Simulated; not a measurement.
# InSe₂: energy over volume and cell shape

How does the energy of InSe₂ (P4/nmm, No. 129; 6 atoms in the cell) change over two coordinates at once? A grid of runs gives the map.

Computed with an electronic-structure code (DFT PBE, scalar-relativistic, plane waves, PAW, unless a step's input says otherwise).

71 further runs of the same task are left out: 71 set aside as unsound or not needed.

**1. Starting point**

The structure is tetragonal, space group P4/nmm (No. 129). The conventional cell has a = 3.895 Å, b = 3.895 Å, c = 9.626 Å, α = 90.00°, β = 90.00°, γ = 90.00°. In (site symmetry 4mm) has 4 Se at 2.84 Å as nearest neighbours. Around Se (site symmetry 4mm) lie 4 In at 2.84 Å. Se (site symmetry -4m2) is surrounded by 4 Se at 2.75 Å.

Coordinates:

```cif
data_structure
_symmetry_space_group_name_H-M 'P 1'
_symmetry_Int_Tables_number 1
_cell_length_a 3.8949
_cell_length_b 3.8949
_cell_length_c 9.6262
_cell_angle_alpha 90.000
_cell_angle_beta 90.000
_cell_angle_gamma 90.000
_cell_volume 146.03
loop_
_atom_site_label
_atom_site_type_symbol
_atom_site_fract_x
_atom_site_fract_y
_atom_site_fract_z
_atom_site_occupancy
In1 In 0.00000 0.50000 0.70647 1
In2 In 0.50000 0.00000 0.29353 1
Se1 Se 0.00000 0.50000 0.36621 1
Se2 Se 0.50000 0.00000 0.63379 1
Se3 Se 0.00000 0.00000 0.00000 1
Se4 Se 0.50000 0.50000 0.00000 1
```

Source of the structure: the Materials Project (structure only).

**2. Quick check of gap, pressure and forces**

input.yaml reads:

```yaml
crystal:
  lattice:
    - [3.894893, 0.0, 0.0]
    - [0.0, 3.894893, 0.0]
    - [0.0, 0.0, 9.626231]
  atoms:
    - { symbol: In, position: [0.0, 0.5, 0.706468] }
    - { symbol: In, position: [0.5, 0.0, 0.293532] }
    - { symbol: Se, position: [0.0, 0.5, 0.366212] }
    - { symbol: Se, position: [0.5, 0.0, 0.633788] }
    - { symbol: Se, position: [0.0, 0.0, 0.0] }
    - { symbol: Se, position: [0.5, 0.5, 0.0] }
basis:
  ecutwfc: 420
kpoints:
  mp_grid: { grid: [6, 6, 2] }
hamiltonian:
  xc: pbe
  pseudopotentials: { kind: paw, paw: { folder: soft_1 } }
scf:
  occupations: { method: gaussian, width: 0.1 }
output:
  forces: true
  stress: true
  eigenvalues: true
```

Command:

```
$ dft run input.yaml --threads 4 --pin off --max-ram 8192MiB --backend cpu --events-out ev --progress --plain --runs-dir out
```

The program printed, shortened:

```text
Warning: RAYON_NUM_THREADS=4 ignored (pool sized by the plan → 4); use --threads N
[...]
Pseudopotentials: kind: paw
Pseudopotential: In, paw, valence charge 13, recommended cutoff 420 eV (normal), <dir>
Pseudopotential: Se, paw, valence charge 16, recommended cutoff 420 eV (normal), <dir>
Functional definition: PBE
[...]
Crystal: 6 atoms, lattice volume = 146.032 Å³
Basis set: ecut = 420 eV, 2889 PW (Γ), exchange–correlation on 54×54×144 points (8 copies of the dense FFT grid, shifted against one another)
Bands: 54, of which v1, the nominal top of the filled ones, is band 45 counted from 1 (44 counted from 0)
Symmetry: 16 space group operations
Space group: P4/nmm (ITA 129), of the structure as read, at distance tolerance 5.3e-5 Å
k-points: 20 of 72
[...]
SCF iter   1: F=—  HF=-33077.234317 eV  |F-HF|=—  |Δ(HF+E_count)|=         —  Δρ=5.39e-2  dr2=3.33e1  ethr=3.10e-3  ⟨swp⟩=6.2  Hψ=4111  notcnv=0  defer=1
[...]
SCF iter  10: F=-33073.336131 eV  HF=-33073.336131 eV  |F-HF|=1.43e-8  |Δ(HF+E_count)|=   1.79e-8  Δρ=1.87e-6  dr2=2.16e-8  ethr=1.11e-10  ⟨swp⟩=8.7  Hψ=4439  notcnv=0
[...]
SCF converged after 10 iterations
Free energy (F): -33073.336131 eV
[...]
E sigma→0 (E₀):  -33073.332374 eV
Entropy (-TS):   -0.007512 eV (-1.252 meV/atom)
Fermi energy:    8.890804 eV
[...]
--- Forces (eV/Å), atoms counted from 1 ---
  atom   1  In     0.00000000     0.00000000     0.04630469
  atom   2  In     0.00000000     0.00000000    -0.04630469
  atom   3  Se     0.00000000     0.00000000    -0.06762240
  atom   4  Se     0.00000000     0.00000000     0.06762240
  atom   5  Se     0.00000000     0.00000000     0.00000000
  atom   6  Se     0.00000000     0.00000000    -0.00000000
[...]
--- Stress (GPa, compression-positive) ---
       -0.431453       0.000000       0.000000
        0.000000      -0.431453       0.000000
        0.000000       0.000000       0.181884
  P = ⅓ Tr σ = -0.2270 GPa (-2.270 kbar)
--- Band table (eV; the first three rows and the last of 20) ---
[...]
```

Run time: 1.5 s. Hardware: 4 threads of Intel Xeon 6975P-C (Granite Rapids), shared host; peak memory 0.61 GiB.

From the probe: pressure -0.2 GPa, largest force 0.07 eV/Å, gap on this mesh none (metal). By this gap the next run takes a mesh of 10×10×4.

**3. Full relaxation**

Edit input.yaml of step 2 so:

```diff
@@ -15,3 +15,3 @@
 kpoints:
-  mp_grid: { grid: [6, 6, 2] }
+  mp_grid: { grid: [10, 10, 4] }
 hamiltonian:
@@ -25 +25,6 @@
   eigenvalues: true
+relax:
+  adjacent_minimum: "off"
+  f_tol: 0.005
+  max_steps: 80
+  cell: { stress_tol: 0.05 }
```

Command:

```
$ dft run input.yaml --threads 4 --pin off --max-ram 8192MiB --backend cpu --events-out ev --progress --plain --runs-dir out
```

The program printed, shortened:

```text
Warning: RAYON_NUM_THREADS=4 ignored (pool sized by the plan → 4); use --threads N
[...]
[... 4 set-up lines as earlier in the session ...]
[...]
Crystal: 6 atoms, lattice volume = 146.032 Å³
Basis set: ecut = 420 eV, 2889 PW (Γ), exchange–correlation on 54×54×144 points (8 copies of the dense FFT grid, shifted against one another)
Bands: 54, of which v1, the nominal top of the filled ones, is band 45 counted from 1 (44 counted from 0)
[... 2 set-up lines as earlier in the session ...]
k-points: 63 of 400
[...]
SCF iter   1: F=—  HF=-33077.301148 eV  |F-HF|=—  |Δ(HF+E_count)|=         —  Δρ=5.44e-2  dr2=3.42e1  ethr=3.10e-3  ⟨swp⟩=6.4  Hψ=13083  notcnv=0  defer=3
[...]
  P = ⅓ Tr σ = 0.0089 GPa (0.089 kbar)
--- Band table (eV; the first three rows and the last of 63) ---
[...]
--- Relaxed structure (4 steps of the walk, 3 accepted, 1 SCFs on fresh bases) ---
  F+E_penalty+E_count = -33073.33842058 eV   max|allowed force component| = 1.249e-3 eV/Å   (the final SCF, on the basis selected at the relaxed cell)
  cell:  # Å, volume = 147.0418 Å³
    - [3.8871053310949337, 1.7805885759742479e-34, 0.0]
    - [1.7805885759742479e-34, 3.8871053310949337, 0.0]
    - [0.0, 0.0, 9.73168718531649]
  atoms:
    - { symbol: In, position: [-1.8542838767206527e-35, 0.49999999999999994, 0.7035891433074656] }
    - { symbol: In, position: [0.49999999999999994, 2.7041639868842875e-36, 0.29641085669253436] }
    - { symbol: Se, position: [-1.8542838767206527e-35, 0.49999999999999994, 0.36577637410071623] }
    - { symbol: Se, position: [0.49999999999999994, -1.1589274229504093e-36, 0.6342236258992836] }
    - { symbol: Se, position: [4.944757004588407e-35, -3.8630914098346934e-36, 3.001065439402871e-35] }
    - { symbol: Se, position: [0.49999999999999994, 0.49999999999999994, -3.001065439402871e-35] }
```

It took 23 s on 4 threads of Intel Xeon 6975P-C (Granite Rapids), shared host; peak memory 0.8 GiB.

Step by step:

```
step  energy from step 1 (eV/cell)  largest force component (eV/Å)  pressure (GPa)  volume (Å³)
   1                        0.0000                          0.0556           -0.12       146.03
   2                       -0.0039                          0.0370            0.17       146.61
   3                       -0.0033                          0.0652            0.02       147.21
   4                       -0.0045                          0.0012            0.01       147.04
   5                       -0.0046                          0.0012            0.01       147.04
```

Step 1 is the start. Step 5 repeats the geometry before it on a plane-wave basis chosen anew for that cell, so its energy need not be comparable with the rows above. Step 3 was tried and not accepted.

|  | before | after | change |
| --- | --- | --- | --- |
| a (Å) | 3.895 | 3.887 | -0.2 % |
| b (Å) | 3.895 | 3.887 | -0.2 % |
| c (Å) | 9.626 | 9.732 | +1.1 % |
| volume (Å³/atom) | 24.34 | 24.51 | +0.7 % |
| shortest distance (Å) | 2.754 | 2.749 | -0.2 % |
| space group (0.01 Å) | P4/nmm | P4/nmm | same |

Forces and stress were held to the start's 16 operations: a distortion of lower symmetry was not tested.

**4. Reference run**

input.yaml reads:

```yaml
crystal:
  lattice:
    - [3.8871053311, 0.0, 0.0]
    - [0.0, 3.8871053311, 0.0]
    - [0.0, 0.0, 9.7316871853]
  atoms:
    - { symbol: In, position: [0.0, 0.5, 0.7035891433] }
    - { symbol: In, position: [0.5, 0.0, 0.2964108567] }
    - { symbol: Se, position: [0.0, 0.5, 0.3657763741] }
    - { symbol: Se, position: [0.5, 0.0, 0.6342236259] }
    - { symbol: Se, position: [0.0, 0.0, 0.0] }
    - { symbol: Se, position: [0.5, 0.5, 0.0] }
basis:
  ecutwfc: 420
kpoints:
  mp_grid: { grid: [12, 12, 6] }
hamiltonian:
  xc: pbe
  pseudopotentials: { kind: paw, paw: { folder: soft_1 } }
scf:
  occupations: { method: gaussian, width: 0.15 }
output:
  forces: true
  stress: true
  eigenvalues: true
```

Command:

```
$ dft run input.yaml --threads 4 --pin off --max-ram 8192MiB --backend cpu --events-out ev --progress --plain --runs-dir out
```

The program printed, shortened:

```text
[...]
SCF converged after 12 iterations
Free energy (F): -33073.363912 eV
[...]
E sigma→0 (E₀):  -33073.354303 eV
Entropy (-TS):   -0.019218 eV (-3.203 meV/atom)
Fermi energy:    8.775260 eV
[...]
--- Forces (eV/Å), atoms counted from 1 ---
  atom   1  In    -0.00000000     0.00000000     0.00088392
  atom   2  In     0.00000000     0.00000000    -0.00088392
  atom   3  Se     0.00000000     0.00000000    -0.01897075
  atom   4  Se    -0.00000000     0.00000000     0.01897075
  atom   5  Se     0.00000000     0.00000000    -0.00000000
  atom   6  Se    -0.00000000     0.00000000     0.00000000
[...]
--- Stress (GPa, compression-positive) ---
       -0.146671      -0.000000      -0.000000
       -0.000000      -0.146671       0.000000
       -0.000000      -0.000000       0.059681
  P = ⅓ Tr σ = -0.0779 GPa (-0.779 kbar)
--- Band table (eV; the first three rows and the last of 112) ---
[...]
```

Run time: 8 s. Hardware: 4 threads of Intel Xeon 6975P-C (Granite Rapids), shared host; peak memory 0.96 GiB.

**5. Plan of the scan**

The energy is mapped over volume and the cell's shape.

First coordinate, volume per atom: 11 values from 20.59 to 28.43 Å³. Second coordinate, c/a of the conventional cell: 11 values from 2.087 to 3.003.

Nothing else is relaxed (fractional coordinates fixed). Energies count from the relaxed crystal. Points are written as (first, second).

Below, 8 of the grid's runs; all are launched alike.

**6. The run at (25.29 Å³, 2.596)**

Edit input.yaml of step 4 so:

```diff
@@ -2,5 +2,5 @@
   lattice:
-    - [3.8871053311, 0.0, 0.0]
-    - [0.0, 3.8871053311, 0.0]
-    - [0.0, 0.0, 9.7316871853]
+    - [3.880745988, 0.0, 0.0]
+    - [0.0, 3.880745988, 0.0]
+    - [0.0, 0.0, 10.0759688831]
   atoms:
```

Command:

```
$ dft run input.yaml --threads 4 --pin off --max-ram 8192MiB --backend cpu --events-out ev --progress --plain --runs-dir out
```

The program printed, shortened:

```text
Warning: RAYON_NUM_THREADS=4 ignored (pool sized by the plan → 4); use --threads N
[...]
[... 4 set-up lines as earlier in the session ...]
[...]
Crystal: 6 atoms, lattice volume = 151.746 Å³
Basis set: ecut = 420 eV, 2969 PW (Γ), exchange–correlation on 54×54×144 points (8 copies of the dense FFT grid, shifted against one another)
Bands: 54, of which v1, the nominal top of the filled ones, is band 45 counted from 1 (44 counted from 0)
[... 2 set-up lines as earlier in the session ...]
k-points: 112 of 864
[...]
SCF iter   1: F=—  HF=-33078.000986 eV  |F-HF|=—  |Δ(HF+E_count)|=         —  Δρ=5.72e-2  dr2=4.51e1  ethr=3.10e-3  ⟨swp⟩=6.3  Hψ=23177  notcnv=0
[...]
SCF iter  12: F=-33073.343896 eV  HF=-33073.343896 eV  |F-HF|=5.97e-10  |Δ(HF+E_count)|=   5.53e-8  Δρ=4.76e-6  dr2=4.34e-8  ethr=1.11e-10  ⟨swp⟩=10.6  Hψ=29245  notcnv=0
[...]
SCF converged after 12 iterations
Free energy (F): -33073.343896 eV
[...]
E sigma→0 (E₀):  -33073.334539 eV
Entropy (-TS):   -0.018714 eV (-3.119 meV/atom)
Fermi energy:    8.400729 eV
[...]
--- Forces (eV/Å), atoms counted from 1 ---
  atom   1  In     0.00000000     0.00000000     0.03708739
  atom   2  In     0.00000000     0.00000000    -0.03708739
  atom   3  Se     0.00000000     0.00000000    -0.07137538
  atom   4  Se     0.00000000     0.00000000     0.07137538
  atom   5  Se     0.00000000     0.00000000     0.00000000
  atom   6  Se    -0.00000000     0.00000000     0.00000000
[...]
--- Stress (GPa, compression-positive) ---
       -0.334712       0.000000       0.000000
        0.000000      -0.334712       0.000000
        0.000000       0.000000      -1.278886
  P = ⅓ Tr σ = -0.6494 GPa (-6.494 kbar)
--- Band table (eV; the first three rows and the last of 112) ---
[...]
```

Run time: 8.2 s. Hardware: 4 threads of Intel Xeon 6975P-C (Granite Rapids), shared host; peak memory 0.97 GiB.

On the map this point reads 3.3 meV/atom.

**7. The run at (23.72 Å³, 2.087)**

Edit input.yaml of step 6 so:

```diff
@@ -2,5 +2,5 @@
   lattice:
-    - [3.880745988, 0.0, 0.0]
-    - [0.0, 3.880745988, 0.0]
-    - [0.0, 0.0, 10.0759688831]
+    - [4.0856968214, 0.0, 0.0]
+    - [0.0, 4.0856968214, 0.0]
+    - [0.0, 0.0, 8.5268492662]
   atoms:
```

Command:

```
$ dft run input.yaml --threads 4 --pin off --max-ram 8192MiB --backend cpu --events-out ev --progress --plain --runs-dir out
```

The program printed, shortened:

```text
[...]
SCF converged after 12 iterations
Free energy (F): -33072.860583 eV
[...]
E sigma→0 (E₀):  -33072.847013 eV
Entropy (-TS):   -0.027140 eV (-4.523 meV/atom)
Fermi energy:    9.068278 eV
[...]
--- Forces (eV/Å), atoms counted from 1 ---
  atom   1  In     0.00000000     0.00000000    -0.40414753
  atom   2  In     0.00000000     0.00000000     0.40414753
  atom   3  Se     0.00000000     0.00000000     0.00128678
  atom   4  Se     0.00000000     0.00000000    -0.00128678
  atom   5  Se     0.00000000     0.00000000     0.00000000
  atom   6  Se     0.00000000     0.00000000    -0.00000000
[...]
--- Stress (GPa, compression-positive) ---
       -3.817839       0.000000       0.000000
        0.000000      -3.817839       0.000000
        0.000000       0.000000       3.943655
  P = ⅓ Tr σ = -1.2307 GPa (-12.307 kbar)
--- Band table (eV; the first three rows and the last of 112) ---
[...]
```

It took 7.5 s on 4 threads of Intel Xeon 6975P-C (Granite Rapids), shared host; peak memory 0.95 GiB.

On the map this point reads 84 meV/atom.

**8. The run at (26.86 Å³, 2.896)**

Edit input.yaml of step 7 so:

```diff
@@ -2,5 +2,5 @@
   lattice:
-    - [4.0856968214, 0.0, 0.0]
-    - [0.0, 4.0856968214, 0.0]
-    - [0.0, 0.0, 8.5268492662]
+    - [3.817900149, 0.0, 0.0]
+    - [0.0, 3.817900149, 0.0]
+    - [0.0, 0.0, 11.0562570415]
   atoms:
```

Command:

```
$ dft run input.yaml --threads 4 --pin off --max-ram 8192MiB --backend cpu --events-out ev --progress --plain --runs-dir out
```

The program printed, shortened:

```text
Warning: RAYON_NUM_THREADS=4 ignored (pool sized by the plan → 4); use --threads N
[...]
[... 4 set-up lines as earlier in the session ...]
[...]
Crystal: 6 atoms, lattice volume = 161.160 Å³
Basis set: ecut = 420 eV, 3181 PW (Γ), exchange–correlation on 54×54×150 points (8 copies of the dense FFT grid, shifted against one another)
Bands: 54, of which v1, the nominal top of the filled ones, is band 45 counted from 1 (44 counted from 0)
[... 1 set-up line as earlier in the session ...]
Space group: P4/nmm (ITA 129), of the structure as read, at distance tolerance 5.4e-5 Å
k-points: 112 of 864
[...]
SCF iter   1: F=—  HF=-33079.293993 eV  |F-HF|=—  |Δ(HF+E_count)|=         —  Δρ=6.11e-2  dr2=6.71e1  ethr=3.10e-3  ⟨swp⟩=6.3  Hψ=23370  notcnv=0
[...]
SCF iter   9: F=-33073.105942 eV  HF=-33073.105942 eV  |F-HF|=7.95e-9  |Δ(HF+E_count)|=   2.85e-7  Δρ=3.47e-6  dr2=2.21e-8  ethr=1.11e-10  ⟨swp⟩=10.8  Hψ=30178  notcnv=0
[...]
SCF converged after 9 iterations
Free energy (F): -33073.105942 eV
[...]
E sigma→0 (E₀):  -33073.092153 eV
Entropy (-TS):   -0.027578 eV (-4.596 meV/atom)
Fermi energy:    7.864275 eV
[...]
--- Forces (eV/Å), atoms counted from 1 ---
  atom   1  In     0.00000000     0.00000000     0.10206959
  atom   2  In     0.00000000     0.00000000    -0.10206959
  atom   3  Se     0.00000000     0.00000000    -0.20683295
  atom   4  Se     0.00000000     0.00000000     0.20683295
  atom   5  Se    -0.00000000     0.00000000    -0.00000000
  atom   6  Se    -0.00000000     0.00000000    -0.00000000
[...]
--- Stress (GPa, compression-positive) ---
        1.849850       0.000000       0.000000
        0.000000       1.849850       0.000000
        0.000000       0.000000      -3.018645
  P = ⅓ Tr σ = 0.2270 GPa (2.270 kbar)
--- Band table (eV; the first three rows and the last of 112) ---
[...]
```

Wall time 7.5 s (4 threads of Intel Xeon 6975P-C (Granite Rapids), shared host); peak memory 1 GiB.

On the map this point reads 43 meV/atom.

**9. The run at (23.72 Å³, 2.693)**

Edit input.yaml of step 8 so:

```diff
@@ -2,5 +2,5 @@
   lattice:
-    - [3.817900149, 0.0, 0.0]
-    - [0.0, 3.817900149, 0.0]
-    - [0.0, 0.0, 11.0562570415]
+    - [3.753038382, 0.0, 0.0]
+    - [0.0, 3.753038382, 0.0]
+    - [0.0, 0.0, 10.1054311473]
   atoms:
```

Command:

```
$ dft run input.yaml --threads 4 --pin off --max-ram 8192MiB --backend cpu --events-out ev --progress --plain --runs-dir out
```

The program printed, shortened:

```text
[...]
SCF converged after 12 iterations
Free energy (F): -33073.142156 eV
[...]
E sigma→0 (E₀):  -33073.132206 eV
Entropy (-TS):   -0.019900 eV (-3.317 meV/atom)
Fermi energy:    9.516821 eV
[...]
--- Forces (eV/Å), atoms counted from 1 ---
  atom   1  In     0.00000000     0.00000000     0.35166094
  atom   2  In     0.00000000     0.00000000    -0.35166094
  atom   3  Se     0.00000000     0.00000000     0.05707013
  atom   4  Se     0.00000000     0.00000000    -0.05707013
  atom   5  Se     0.00000000     0.00000000     0.00000000
  atom   6  Se     0.00000000     0.00000000     0.00000000
[...]
--- Stress (GPa, compression-positive) ---
        7.380937       0.000000       0.000000
        0.000000       7.380937       0.000000
        0.000000       0.000000      -0.540266
  P = ⅓ Tr σ = 4.7405 GPa (47.405 kbar)
--- Band table (eV; the first three rows and the last of 112) ---
[...]
```

Wall time 7.7 s (4 threads of Intel Xeon 6975P-C (Granite Rapids), shared host); peak memory 0.93 GiB.

That is 37 meV/atom from the zero.

**10. Grid point (24.51 Å³, 3.003)**

Edit input.yaml of step 9 so:

```diff
@@ -2,5 +2,5 @@
   lattice:
-    - [3.753038382, 0.0, 0.0]
-    - [0.0, 3.753038382, 0.0]
-    - [0.0, 0.0, 10.1054311473]
+    - [3.6583114884, 0.0, 0.0]
+    - [0.0, 3.6583114884, 0.0]
+    - [0.0, 0.0, 10.9870068932]
   atoms:
```

Command:

```
$ dft run input.yaml --threads 4 --pin off --max-ram 8192MiB --backend cpu --events-out ev --progress --plain --runs-dir out
```

The program printed, shortened:

```text
[...]
SCF converged after 12 iterations
Free energy (F): -33072.559038 eV
[...]
E sigma→0 (E₀):  -33072.541333 eV
Entropy (-TS):   -0.035410 eV (-5.902 meV/atom)
Fermi energy:    9.351726 eV
[...]
--- Forces (eV/Å), atoms counted from 1 ---
  atom   1  In     0.00000000     0.00000000     0.55106373
  atom   2  In     0.00000000     0.00000000    -0.55106373
  atom   3  Se     0.00000000     0.00000000     0.13023149
  atom   4  Se     0.00000000     0.00000000    -0.13023149
  atom   5  Se     0.00000000     0.00000000    -0.00000000
  atom   6  Se     0.00000000     0.00000000    -0.00000000
[...]
--- Stress (GPa, compression-positive) ---
       12.803983       0.000000       0.000000
        0.000000      12.803983       0.000000
        0.000000       0.000000      -2.055304
  P = ⅓ Tr σ = 7.8509 GPa (78.509 kbar)
--- Band table (eV; the first three rows and the last of 112) ---
[...]
```

Wall time 8.3 s (4 threads of Intel Xeon 6975P-C (Granite Rapids), shared host); peak memory 0.96 GiB.

On the map this point reads 134 meV/atom.

**11. Point (23.72 Å³, 2.164)**

Edit input.yaml of step 10 so:

```diff
@@ -2,5 +2,5 @@
   lattice:
-    - [3.6583114884, 0.0, 0.0]
-    - [0.0, 3.6583114884, 0.0]
-    - [0.0, 0.0, 10.9870068932]
+    - [4.0364022971, 0.0, 0.0]
+    - [0.0, 4.0364022971, 0.0]
+    - [0.0, 0.0, 8.7363891319]
   atoms:
```

Command:

```
$ dft run input.yaml --threads 4 --pin off --max-ram 8192MiB --backend cpu --events-out ev --progress --plain --runs-dir out
```

The program printed, shortened:

```text
Warning: RAYON_NUM_THREADS=4 ignored (pool sized by the plan → 4); use --threads N
[...]
[... 4 set-up lines as earlier in the session ...]
[...]
Crystal: 6 atoms, lattice volume = 142.338 Å³
Basis set: ecut = 420 eV, 2773 PW (Γ), exchange–correlation on 54×54×120 points (8 copies of the dense FFT grid, shifted against one another)
Bands: 54, of which v1, the nominal top of the filled ones, is band 45 counted from 1 (44 counted from 0)
[... 1 set-up line as earlier in the session ...]
Space group: P4/nmm (ITA 129), of the structure as read, at distance tolerance 5.2e-5 Å
k-points: 112 of 864
[...]
SCF iter   1: F=—  HF=-33076.082334 eV  |F-HF|=—  |Δ(HF+E_count)|=         —  Δρ=5.11e-2  dr2=2.28e1  ethr=3.10e-3  ⟨swp⟩=6.5  Hψ=23185  notcnv=0  defer=15
[...]
SCF iter  12: F=-33073.022449 eV  HF=-33073.022449 eV  |F-HF|=3.67e-9  |Δ(HF+E_count)|=   4.42e-8  Δρ=3.12e-6  dr2=1.21e-8  ethr=1.11e-10  ⟨swp⟩=10.4  Hψ=27650  notcnv=0
[...]
SCF converged after 12 iterations
Free energy (F): -33073.022449 eV
[...]
E sigma→0 (E₀):  -33073.009986 eV
Entropy (-TS):   -0.024927 eV (-4.155 meV/atom)
Fermi energy:    9.058556 eV
[...]
--- Forces (eV/Å), atoms counted from 1 ---
  atom   1  In     0.00000000     0.00000000    -0.36518066
  atom   2  In     0.00000000     0.00000000     0.36518066
  atom   3  Se     0.00000000     0.00000000     0.01992448
  atom   4  Se     0.00000000     0.00000000    -0.01992448
  atom   5  Se     0.00000000     0.00000000     0.00000000
  atom   6  Se     0.00000000     0.00000000     0.00000000
[...]
--- Stress (GPa, compression-positive) ---
       -3.442012       0.000000       0.000000
        0.000000      -3.442012       0.000000
        0.000000       0.000000       3.701502
  P = ⅓ Tr σ = -1.0608 GPa (-10.608 kbar)
--- Band table (eV; the first three rows and the last of 112) ---
[...]
```

Run time: 7.4 s. Hardware: 4 threads of Intel Xeon 6975P-C (Granite Rapids), shared host; peak memory 0.95 GiB.

That is 57 meV/atom from the zero.

[end of part 1 of 2]
